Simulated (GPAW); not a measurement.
The system is HfTaN2.

```xyz
4
Lattice="1.5863 0.9159 5.1344 -1.5863 0.9159 5.1344 0.0000 -1.8317 5.1344" Properties=species:S:1:pos:R:3 pbc="T T T"
Ta    0.0000    0.0000    7.7016
Hf    0.0000    0.0000    0.0000
N     0.0000    0.0000   11.5478
N     0.0000    0.0000    3.8554
```

The cell comes from a database or a generator and needn't be the stable form of this composition.

Program: GPAW 26.7.0. Alike in all runs: no spin polarisation; cell as given; smearing fermi-dirac 0.05 eV.

Problem. Order these runs on this cell by their pressure, lowest first.
A. level LDA; potentials or basis the program's PAW data sets (release 1.2.1) made for this functional, pw; k mesh 8 × 8 × 8; cutoff (eV) 600; maxiter 120; convergence default
B. level LDA; potentials or basis the program's PAW data sets (release 1.2.1) made for this functional, pw; k mesh 7 × 7 × 7; cutoff (eV) 800; maxiter 150; band path GLB1,BZGX,QFP1Z,LP; band points 100
C. level PBEsol; potentials or basis PAW data sets generated in the run's folder for this functional, pw; k mesh 8 × 8 × 8; cutoff (eV) 600; maxiter 120; convergence default

Solution. A (-21.5 GPa), B (-15.3 GPa), C (-13.7 GPa).

Caveats: the cutoff is short for stress and forces, so pressures can be off by a GPa or more (some runs); so large a pressure means that the cell lies far from this level's equilibrium, or that cutoff or potentials fall short (some runs).

Not every run made on this cell is shown here.

Wall time of the runs with 4 atoms in the input: PBEsol single point, 71 s on one thread of Intel Xeon 6975P-C (Granite Rapids); LDA single point, 1.9 min on one thread of Arm Neoverse V1; LDA band structure, 4.6 min on one thread of Arm Neoverse V2. This isn't a like-for-like benchmark. The hosts were shared with other jobs, which can slow a run.
